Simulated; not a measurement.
**Cs on Ru (Ruthenium) (001)**

The task here is to estimate one member of a computed series from the others.

Computed with an electronic-structure code (DFT PBE, scalar-relativistic, plane waves, PAW, unless a step's input says otherwise).

2 further runs of the same task are left out: 2 set aside as unsound or not needed.

**Starting point**

The structure is hexagonal, space group P-6m2 (No. 187). Conventional cell: a = 2.720 Å, b = 2.720 Å, c = 21.297 Å, α = 90.00°, β = 90.00°, γ = 120.00°. Around Ru (site symmetry 3m) lie 9 Ru at 2.60 to 2.72 Å. Around Ru (site symmetry -6m2) lie 12 Ru at 2.60 to 2.72 Å.

As a file:

```cif
data_structure
_symmetry_space_group_name_H-M 'P-6m2'
_symmetry_Int_Tables_number 187
_cell_length_a 2.7200
_cell_length_b 2.7200
_cell_length_c 21.2968
_cell_angle_alpha 90.000
_cell_angle_beta 90.000
_cell_angle_gamma 120.000
_cell_volume 136.46
loop_
_atom_site_label
_atom_site_type_symbol
_atom_site_symmetry_multiplicity
_atom_site_Wyckoff_symbol
_atom_site_fract_x
_atom_site_fract_y
_atom_site_fract_z
_atom_site_occupancy
Ru1 Ru 2 h 0.33333 0.66667 0.40269 1
Ru2 Ru 1 f 0.66667 0.33333 0.50000 1
```

It is a (001) slab, 4.3 Å thick as cut, with 17 Å of vacuum, in a 2×2 surface cell; its outer planes are Ru (top) and Ru (bottom). An earlier relaxation, lower half held, gave -70536.2285 eV, work function 4.94 eV.

Set-up of the first run:

Miller indices refer to the conventional cell of the relaxed bulk, P6_3/mmc (No. 194): a = 2.720 Å, b = 2.720 Å, c = 4.297 Å, α = 90.00°, β = 90.00°, γ = 120.00°.

input.yaml

```yaml
crystal:
  lattice:
    - [5.4400501822, 0.0, 0.0]
    - [-2.7200250911, 4.7112216557, 0.0]
    - [0.0, 0.0, 23.2967694962]
  atoms:
    - { symbol: Ru, position: [0.1666666667, 0.3333333333, 0.3648574538] }
    - { symbol: Ru, position: [0.1666666667, 0.8333333333, 0.3648574538] }
    - { symbol: Ru, position: [0.6666666667, 0.3333333333, 0.3648574538] }
    - { symbol: Ru, position: [0.6666666667, 0.8333333333, 0.3648574538] }
    - { symbol: Ru, position: [0.3333333333, 0.1666666667, 0.4538145952] }
    - { symbol: Ru, position: [0.3333333333, 0.6666666667, 0.4538145952] }
    - { symbol: Ru, position: [0.8333333333, 0.1666666667, 0.4538145952] }
    - { symbol: Ru, position: [0.8333333333, 0.6666666667, 0.4538145952] }
    - { symbol: Ru, position: [0.1666666667, 0.3333333333, 0.5427689711] }
    - { symbol: Ru, position: [0.1666666667, 0.8333333333, 0.5427689711] }
    - { symbol: Ru, position: [0.6666666667, 0.3333333333, 0.5427689711] }
    - { symbol: Ru, position: [0.6666666667, 0.8333333333, 0.5427689711] }
    - { symbol: Cs, position: [0.6666666667, 0.8333333333, 0.7101741558] }
basis:
  ecutwfc: 420
kpoints:
  mp_grid: { grid: [6, 6, 1] }
hamiltonian:
  xc: pbe
scf:
  occupations: { method: gaussian, width: 0.1 }
output:
  forces: true
  eigenvalues: true
  write_density: true
  write_potential: true
  elf: true
  volumetric_format: npy
relax:
  adjacent_minimum: "off"
  f_tol: 0.03
  max_steps: 70
  constraints: [{ sites: [0, 1, 2, 3] }]
efield:
  axis: 3
  dipole_correction: true
```

Started as:

```
dft run input.yaml --threads 2 --pin off --max-ram 5120MiB --backend cpu --events-out ev --progress --plain --runs-dir out
```

Among the steps run: Cs put at a top (Ru) site; Cs put at a hollow (nearest Ru) site; Cs put at a bridge (Ru-Ru) site; Cs at the hollow over Ru site.

One of the session's tables, all rows but one given; the rest of the session is left out.

It belongs to the step «Cs: energies by site». 

| start | height (Å) | Δ dipole (e·Å) |
| --- | --- | --- |
| top (Ru) at (0.67, 0.83) | 3.18 | +0.486 |
| hollow (nearest Ru) at (0.00, 0.00) | 3.16 | +0.487 |
| bridge (Ru-Ru) at (0.92, 0.83) | 3.17 | +0.487 |
| hollow over Ru at (0.83, 0.67) | ? | ? |

Estimate the missing values for hollow over Ru at (0.83, 0.67).

**Answer.** height (Å): 3.18; Δ dipole (e·Å): +0.488.

Caveats from the session: A start on a symmetric site keeps its symmetry, so an end may be a saddle point and not a minimum. In some runs the vacuum holds more charge than the dipole correction wants, so vacuum levels can be off. Warnings in the runs' records: xc potential rough in thin density, vacuum density over bound.

Cost: 5 of the runs behind this (PBE relaxation; inputs of 12 to 13 atoms) took 85 s to 8.5 min of wall time each (median 6.1 min), on 2 threads of AMD EPYC (Zen 3) or Intel Xeon Platinum 8259CL (Skylake/Cascade Lake). The hosts were shared, and the program was a development build.
